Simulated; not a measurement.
# Ge: stress in a strained cell

Ge is deformed so: zz strain of -1 %. What stress and forces result, by LAPW, PAW and all-electron datasets made for the crystal?

Method: DFT PBEsol, scalar-relativistic.

## 1. Starting point

It takes space group P6_3/mmc (No. 194, hexagonal). The conventional cell has a = 3.998 Å, b = 3.998 Å, c = 6.599 Å, α = 90.00°, β = 90.00°, γ = 120.00°. Ge (site symmetry 3m) is surrounded by 4 Ge at 2.45 to 2.47 Å.

Coordinates:

```xyz
4
Lattice="3.9976 0.0000 0.0000 -1.9988 3.4620 0.0000 0.0000 0.0000 6.5994" Properties=species:S:1:pos:R:3 pbc="T T T"
Ge    1.9988    1.1540    0.4151
Ge    0.0000    2.3080    3.7148
Ge    1.9988    1.1540    2.8846
Ge    0.0000    2.3080    6.1843
```

Atoms are numbered in the order of the input: Ge1, Ge2, Ge3, Ge4.

## 2. After the deformation

Space group P6_3/mmc before, P6_3/mmc after.

## 3. All-electron LAPW

File input.yaml:

```yaml
crystal:
  lattice:
    - [3.9975858431, 0.0, 0.0]
    - [-1.9987929216, 3.462010894, 0.0]
    - [0.0, 0.0, 6.5333841705]
  atoms:
    - { symbol: Ge, position: [0.6666666667, 0.3333333333, 0.06290125] }
    - { symbol: Ge, position: [0.3333333333, 0.6666666667, 0.56290125] }
    - { symbol: Ge, position: [0.6666666667, 0.3333333333, 0.43709875] }
    - { symbol: Ge, position: [0.3333333333, 0.6666666667, 0.93709875] }
kpoints:
  mp_grid: { grid: [11, 11, 6] }
  band_path:
    path:
      - [0.0, 0.0, 0.0]
      - [0.5, 0.0, 0.0]
      - [0.3333333333, 0.3333333333, 0.0]
      - [0.0, 0.0, 0.0]
      - [0.0, 0.0, 0.5]
      - [0.5, 0.0, 0.5]
      - [0.3333333333, 0.3333333333, 0.5]
      - [0.0, 0.0, 0.5]
      - [0.5, 0.0, 0.5]
    npoints: 5
scf:
  occupations: { method: fermi_dirac, width: 0.05 }
hamiltonian:
  xc: pbesol
  pseudopotentials: { kind: all_electron, lapw: { basis_error: 0.001 } }
output:
  forces: true
  stress: true
  eigenvalues: true
```

Started as:

```
$ dft run input.yaml --threads 1 --pin off --max-ram 6144MiB --backend cpu --events-out ev --progress --plain --runs-dir out
```

Log, cut to the lines that bear on the results:

```text
LAPW: plane waves up to 9.139 Å⁻¹, error target 1.0e-3 eV per atom; small_component_spin mean_spin; Ge in spheres of 1.222 Å, 22 of its electrons in bands, Dirac shells []
[...]
Pseudopotentials: kind: all_electron
Pseudopotential: Ge, LAPW, valence charge 22, Koelling and Harmon's equation, gaussian nucleus
Functional definition: PBEsol
[...]
Crystal: 4 atoms, lattice volume = 90.420 Å³
Basis set: ecut = 318.1997383104246 eV, 1141 PW (Γ), exchange–correlation at level 2
Bands: 53, of which v1, the nominal top of the filled ones, is band 44 counted from 1 (43 counted from 0)
Symmetry: 24 space group operations
Space group: P63/mmc (ITA 194), of the structure as read, at distance tolerance 4.5e-5 Å
k-points: 64 of 726
[...]
SCF iter   1: F=—  HF=-228299.525155 eV  |F-HF|=—  |Δ(HF+E_count)|=         —  Δρ=2.88e-2  dr2=8.25e-1  ethr=9.33e-4  ⟨swp⟩=2.1  Hψ=20808  notcnv=0
[...]
the basis was enlarged: its passes take 289.3 KiB over the memory plan, 1 of 1 planned eigensolver slots
[...]
SCF iter   7: F=-228299.287736 eV  HF=-228299.287735 eV  |F-HF|=1.47e-7  |Δ(HF+E_count)|=   1.18e-5  Δρ=7.82e-6  dr2=6.84e-8  ethr=5.86e-9  ⟨swp⟩=3.0  Hψ=10006  notcnv=0
[...]
NSCF: frozen V_eff on 41 k-points
SCF converged after 7 iterations
Free energy (F): -228299.287736 eV
[...]
E sigma→0 (E₀):  -228299.287183 eV
Entropy (-TS):   -0.001104 eV (-0.276 meV/atom)
Fermi energy:    9.948500 eV
[...]
--- Forces (eV/Å), atoms counted from 1 ---
  atom   1  Ge     0.00000000     0.00000000    -0.09837007
  atom   2  Ge    -0.00000000    -0.00000000    -0.09837007
  atom   3  Ge     0.00000000     0.00000000     0.09837007
  atom   4  Ge    -0.00000000    -0.00000000     0.09837007
[...]
--- Stress (GPa, compression-positive) ---
        0.071087       0.000000       0.000000
       -0.000000       0.071087       0.000000
        0.000000       0.000000       1.781907
  P = ⅓ Tr σ = 0.6414 GPa (6.414 kbar)
--- Band table (eV; the first three rows and the last of 64) ---
[...]
```

Wall time 73 s (1 thread of Intel Xeon Platinum 8375C at 2.90GHz (Ice Lake), shared host); peak memory 0.7 GiB.

In short: pressure 0.64 GPa; no gap; largest force 0.098 eV/Å.

## 4. PAW on the default files

File input.yaml:

```yaml
crystal:
  lattice:
    - [3.9975858431, 0.0, 0.0]
    - [-1.9987929216, 3.462010894, 0.0]
    - [0.0, 0.0, 6.5333841705]
  atoms:
    - { symbol: Ge, position: [0.6666666667, 0.3333333333, 0.06290125] }
    - { symbol: Ge, position: [0.3333333333, 0.6666666667, 0.56290125] }
    - { symbol: Ge, position: [0.6666666667, 0.3333333333, 0.43709875] }
    - { symbol: Ge, position: [0.3333333333, 0.6666666667, 0.93709875] }
kpoints:
  mp_grid: { grid: [11, 11, 6] }
scf:
  occupations: { method: fermi_dirac, width: 0.05 }
hamiltonian:
  xc: pbesol
  pseudopotentials: { kind: paw }
output:
  forces: true
  stress: true
  eigenvalues: true
  efg: { contact_densities: true }
  write_density: true
  write_potential: true
  elf: true
  volumetric_format: npy
```

Started as:

```
$ dft run input.yaml --threads 1 --pin off --max-ram 6144MiB --backend cpu --events-out ev --progress --plain --runs-dir out
```

Log, cut to the lines that bear on the results:

```text
[...]
Pseudopotentials: kind: paw
Pseudopotential: Ge, paw, valence charge 14, recommended cutoff 420 eV (normal)
[... 1 set-up line as earlier in the session ...]
[...]
Crystal: 4 atoms, lattice volume = 90.420 Å³
Basis set: ecut = 420 eV, 1761 PW (Γ), exchange–correlation on 54×54×90 points (8 copies of the dense FFT grid, shifted against one another)
Bands: 34, of which v1, the nominal top of the filled ones, is band 28 counted from 1 (27 counted from 0)
[... 2 set-up lines as earlier in the session ...]
k-points: 64 of 726
[...]
SCF iter   1: F=—  HF=-17013.921957 eV  |F-HF|=—  |Δ(HF+E_count)|=         —  Δρ=2.20e-3  dr2=4.98e-3  ethr=1.77e-3  ⟨swp⟩=6.1  Hψ=8390  notcnv=0
[...]
--- Stress (GPa, compression-positive) ---
        0.072510       0.000000       0.000000
        0.000000       0.072510       0.000000
        0.000000       0.000000       1.783239
  P = ⅓ Tr σ = 0.6428 GPa (6.428 kbar)
--- PAW observables at the nuclei: V_zz in 10²¹ V/m², potentials from the cell's mean, atoms counted from 1 ---
  atom   1  Ge V_zz =    +0.161051   η = 0.0000   by run symmetry: allowed
            electrostatic potential = -4321.384786 V   contact ρ = 209848.617321 e/Å³
  atom   2  Ge V_zz =    +0.161051   η = 0.0000   by run symmetry: allowed
            electrostatic potential = -4321.384786 V   contact ρ = 209848.617321 e/Å³
  atom   3  Ge V_zz =    +0.161051   η = 0.0000   by run symmetry: allowed
            electrostatic potential = -4321.384786 V   contact ρ = 209848.617321 e/Å³
  atom   4  Ge V_zz =    +0.161051   η = 0.0000   by run symmetry: allowed
            electrostatic potential = -4321.384786 V   contact ρ = 209848.617321 e/Å³
--- Band table (eV; the first three rows and the last of 64) ---
[...]
```

It took 11 s on 1 thread of Intel Xeon Platinum 8375C at 2.90GHz (Ice Lake), shared host; peak memory 0.5 GiB.

In short: pressure 0.64 GPa; no gap; largest force 0.098 eV/Å; Vzz Ge1 0.16 (η = 0.00) (10²¹ V/m²).

Density in a lattice plane of the grid's cell (edges 4.00 and 6.53 Å, at 0.333 of the third edge), which holds Ge.

Ten even steps from ' ' (0.03 e/Å³) to '@' (39.07 e/Å³):
```
                            
                            
                            
                            
                            
                            
                            
                            
                            
                  ::..      
                --@@##..    
                ..++==..    
                            
                            
                            
                            
                            
                ..**==..    
                ::@@##..    
                  ....      
```
Columns run along the first of these edges and rows up along the second, over one cell in 14 and 20 even steps from the bottom left corner. Atoms in the plane (fractional): Ge at (0.67, 0.06), Ge at (0.67, 0.44).

ELF in the same plane.

Values, 12 rows by 8 columns:
```
0.54 0.40 0.43 0.56 0.49 0.37 0.39 0.54
0.30 0.36 0.34 0.27 0.22 0.21 0.21 0.22
0.17 0.31 0.28 0.13 0.05 0.04 0.04 0.07
0.29 0.36 0.35 0.27 0.21 0.20 0.20 0.22
0.54 0.40 0.43 0.56 0.49 0.38 0.39 0.54
0.65 0.46 0.51 0.63 0.39 0.10 0.16 0.47
0.54 0.36 0.40 0.51 0.30 0.02 0.04 0.38
0.30 0.11 0.14 0.38 0.41 0.35 0.37 0.42
0.17 0.04 0.05 0.30 0.65 0.73 0.73 0.55
0.30 0.11 0.14 0.38 0.42 0.34 0.37 0.43
0.54 0.36 0.40 0.51 0.30 0.03 0.03 0.38
0.66 0.47 0.51 0.64 0.39 0.09 0.15 0.47
```
Columns run along the first of these edges and rows up along the second, over one cell in 8 and 12 even steps from the bottom left corner. Atoms in the plane (fractional): Ge at (0.67, 0.06), Ge at (0.67, 0.44).

Both are smooth fields of the valence electrons: close to the nuclei they are not physical.

Maxima of ELF outside the ion cores: 0.77 on the Ge–Ge line, 1.2 Å from Ge.

## 5. All-electron PAW on datasets made for the crystal

Changes to input.yaml since step 4:

```diff
@@ -16,3 +16,3 @@
   xc: pbesol
-  pseudopotentials: { kind: paw }
+  pseudopotentials: { kind: all_electron, datasets: crystal }
 output:
@@ -22,5 +22 @@
   efg: { contact_densities: true }
-  write_density: true
-  write_potential: true
-  elf: true
-  volumetric_format: npy
```

Started as:

```
$ dft run input.yaml --threads 1 --pin off --max-ram 6144MiB --backend cpu --events-out ev --progress --plain --runs-dir out
```

Log, cut to the lines that bear on the results:

```text
[...]
band count auto-derived: 14 (N_el = 16.0; filled up to band 8; 12 by the electrons, moments and atoms)
[...]
[... 1 set-up line as earlier in the session ...]
Pseudopotential: Ge, paw, valence charge 14, recommended cutoff 140 eV (normal), Koelling and Harmon's equation, gaussian nucleus
[... 1 set-up line as earlier in the session ...]
[...]
Crystal: 4 atoms, lattice volume = 90.420 Å³
Basis set: ecut = 140 eV, 337 PW (Γ), exchange–correlation on 40×40×64 points (8 copies of the dense FFT grid, shifted against one another)
Bands: 14, of which v1, the nominal top of the filled ones, is band 8 counted from 1 (7 counted from 0)
[... 2 set-up lines as earlier in the session ...]
k-points: 64 of 726
[...]
  P = ⅓ Tr σ = 0.6379 GPa (6.379 kbar)
  It holds what live shells' own plane waves past their cutoff add
--- PAW observables at the nuclei: V_zz in 10²¹ V/m², potentials from the cell's mean, atoms counted from 1 ---
  atom   1  Ge V_zz =    +0.152058   η = 0.0000   by run symmetry: allowed
            electrostatic potential = -4319.719363 V   contact ρ = 209916.675063 e/Å³
  atom   2  Ge V_zz =    +0.152058   η = 0.0000   by run symmetry: allowed
            electrostatic potential = -4319.719363 V   contact ρ = 209916.675063 e/Å³
  atom   3  Ge V_zz =    +0.152058   η = 0.0000   by run symmetry: allowed
            electrostatic potential = -4319.719363 V   contact ρ = 209916.675063 e/Å³
  atom   4  Ge V_zz =    +0.152058   η = 0.0000   by run symmetry: allowed
            electrostatic potential = -4319.719363 V   contact ρ = 209916.675063 e/Å³
--- Band table (eV; the first three rows and the last of 64) ---
  k-point 0: bands = ["-2.9436", "-0.8036", "2.2142", "8.3770", "8.3770", "9.7200", "9.7728", "10.0017", "10.0534", "10.0534", "12.1080", "12.1080"]
[...]
```

It took 9.5 s on 1 thread of Intel Xeon Platinum 8375C at 2.90GHz (Ice Lake), shared host; peak memory 0.54 GiB.

Result: pressure 0.64 GPa; no gap; largest force 0.098 eV/Å; Vzz Ge1 0.15 (η = 0.00) (10²¹ V/m²).

## 6. Stress and forces compared

Stress (GPa, compression positive):

| method | xx | yy | zz | yz | xz | xy |
| --- | --- | --- | --- | --- | --- | --- |
| LAPW | 0.07 | 0.07 | 1.78 | 0.00 | 0.00 | 0.00 |
| PAW | 0.07 | 0.07 | 1.78 | 0.00 | 0.00 | 0.00 |
| crystal datasets | 0.07 | 0.07 | 1.78 | 0.00 | 0.00 | 0.00 |

Forces (eV/Å):

| atom | LAPW x | LAPW y | LAPW z | PAW x | PAW y | PAW z | crystal datasets x | crystal datasets y | crystal datasets z |
| --- | --- | --- | --- | --- | --- | --- | --- | --- | --- |
| Ge1 | 0.000 | 0.000 | -0.098 | 0.000 | 0.000 | -0.098 | 0.000 | 0.000 | -0.098 |
| Ge2 | 0.000 | 0.000 | -0.098 | 0.000 | 0.000 | -0.098 | 0.000 | 0.000 | -0.098 |
| Ge3 | 0.000 | 0.000 | 0.098 | 0.000 | 0.000 | 0.098 | 0.000 | 0.000 | 0.098 |
| Ge4 | 0.000 | 0.000 | 0.098 | 0.000 | 0.000 | 0.098 | 0.000 | 0.000 | 0.098 |

| method | pressure (GPa) | largest force (eV/Å) | Vzz Ge1 (10²¹ V/m²) | SCF cycles, all passes |
| --- | --- | --- | --- | --- |
| LAPW | 0.64 | 0.098 | – | 7 |
| PAW | 0.64 | 0.098 | 0.16 | 7 |
| crystal datasets | 0.64 | 0.098 | 0.15 | 9 |

## 7. Summary of results

| quantity | value |
| --- | --- |
| pressure | LAPW 0.64, PAW 0.64, crystal datasets 0.64 GPa |
| largest shear or deviatoric stress (LAPW) | 1.14 GPa |

What this shows: The largest part of the stress beyond the pressure is 1.14 GPa in size, in the zz component; the atoms are carried along and not relaxed. No run of the undeformed cell stands beside it, so the pressure holds what the given cell had before the change. PAW: stress within 0.01 GPa of LAPW, forces within 1 meV/Å. Crystal datasets: stress within 0.01 GPa of LAPW, forces within 1 meV/Å.
